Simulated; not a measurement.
# AlGa3N4: a line through a two-coordinate scan

Aim: follow the energy of AlGa₃N₄ (P-43m, No. 215; 8 atoms in the cell) along one coordinate, length along [111] over the lengths across it, with the other held at volume per atom = 13.31 Å³.

Computed with an electronic-structure code (DFT PBE, scalar-relativistic, plane waves, PAW, unless a step's input says otherwise).

16 further runs of the same task are left out: 16 set aside as unsound or not needed. Runs told in other sessions of the task aren't counted.

## Step 1: The structure to begin with

The structure is cubic, space group P-43m (No. 215). The conventional cell has a = 4.511 Å, b = 4.511 Å, c = 4.511 Å, α = 90.00°, β = 90.00°, γ = 90.00°. Al (site symmetry -43m) is surrounded by 4 N at 1.91 Å. Ga (site symmetry -42m) is surrounded by 4 N at 1.97 Å. N (site symmetry 3m) is surrounded by 1 Al at 1.91 Å and 3 Ga at 1.97 Å.

As a file:

```cif
data_structure
_symmetry_space_group_name_H-M 'P-43m'
_symmetry_Int_Tables_number 215
_cell_length_a 4.5114
_cell_length_b 4.5114
_cell_length_c 4.5114
_cell_angle_alpha 90.000
_cell_angle_beta 90.000
_cell_angle_gamma 90.000
_cell_volume 91.82
loop_
_atom_site_label
_atom_site_type_symbol
_atom_site_symmetry_multiplicity
_atom_site_Wyckoff_symbol
_atom_site_fract_x
_atom_site_fract_y
_atom_site_fract_z
_atom_site_occupancy
Al1 Al 1 a 0.00000 0.00000 0.00000 1
Ga1 Ga 3 c 0.50000 0.50000 0.00000 1
N1 N 4 e 0.75578 0.75578 0.24422 1
```

It goes back to an entry of the Materials Project, which need not be the stable form.

This cell was relaxed beforehand with the same method: volume 11.48 Å³/atom, gap on the mesh 2.15 eV.

## Step 2: What is varied

The energy is mapped over volume and the cell's shape.

- volume per atom: 7 values from 9.64 to 13.31 Å³
- length along [111] over the lengths across it, relative to the cubic cell: 7 values from 0.834 to 1.200

Nothing else is relaxed (fractional coordinates fixed). Energies count from the relaxed crystal. Points are written as (first, second).

## Step 3: The run at (13.31 Å³, 0.834)

The input, input.yaml:

```yaml
crystal:
  lattice:
    - [4.7573404685, -0.2793695137, -0.2793695137]
    - [-0.2793695137, 4.7573404685, -0.2793695137]
    - [-0.2793695137, -0.2793695137, 4.7573404685]
  atoms:
    - { symbol: Al, position: [0.0, 0.0, 0.0] }
    - { symbol: Ga, position: [0.5, 0.5, 0.0] }
    - { symbol: Ga, position: [0.5, 0.0, 0.5] }
    - { symbol: Ga, position: [0.0, 0.5, 0.5] }
    - { symbol: "N", position: [0.755779768, 0.755779768, 0.244220232] }
    - { symbol: "N", position: [0.755779768, 0.244220232, 0.755779768] }
    - { symbol: "N", position: [0.244220232, 0.755779768, 0.755779768] }
    - { symbol: "N", position: [0.244220232, 0.244220232, 0.244220232] }
basis:
  ecutwfc: 520.0
kpoints:
  mp_grid: { grid: [8, 8, 8] }
hamiltonian:
  xc: pbe
  pseudopotentials: { kind: paw, paw: { folder: soft_1 } }
scf:
  occupations: { method: gaussian, width: 0.05 }
output:
  forces: true
  stress: true
  eigenvalues: true
```

Launch:

```console
$ dft run input.yaml --threads 2 --pin off --max-ram 4096MiB --backend cpu --events-out ev --progress --plain --runs-dir out
```

The session goes on with these runs: the other points of the line.

Q: Predict the outcome of this session. Wanted: for each run, length along [111] over the lengths across it, relative to the cubic cell; energy; slope; pressure; largest force on an atom.

The runs gave:

```
length along [111] over the lengths across it, relative to the cubic cell  step  energy (meV/atom)  slope (meV/atom per unit)  pressure (GPa)  band gap on the k-mesh (eV)  largest force on an atom (eV/Å)
                                                                    0.834     3                359                      −3289           −12.2                         0.64                             1.88
                                                                    0.886     –                225                      −1935           −16.1                         0.83                             0.85
                                                                    0.941     –                149                       −858           −18.3                         1.01                             0.24
                                                                    1.000     4                125                          0           −19.0                         1.16                             0.04
                                                                    1.062     5                147                        681           −18.4                         1.02                             0.07
                                                                    1.129     6                211                       1220           −16.5                         0.73                             0.29
                                                                    1.200     7                313                       1642           −13.5                         0.31                             0.64
```

Energies count from the relaxed crystal. Rows without a step come from runs not printed here or follow by symmetry. Slopes come from the forces (and the stress, where the cell changes), not from differences of energies.

The lowest point computed on the line is at 1.000, 125 meV/atom from the zero. Energies and slopes round the minimum, fitted together, put the minimum at 1.0000, with a curvature of about 13000 meV/atom per (unit)². The highest point computed, at 0.834, lies 234 meV/atom above the lowest. This is one cut through a surface in two coordinates; the map's lowest point lies off it.

These are semilocal Kohn-Sham gaps, which aren't the measured quantity. Such gaps usually fall short of the measured ones.

Timing: 7 timed runs behind this (inputs of 8 atoms) took 20 s to 26 min of wall time each (median 42 s), on 2 threads of Arm Neoverse N1. Among them: PBE single point (5 runs), 20 to 45 s each; PBE cell relaxation, 50 s. The times give a sense of scale, and aren't a controlled comparison. The hosts were shared, so the times are rough. The program was a development build.
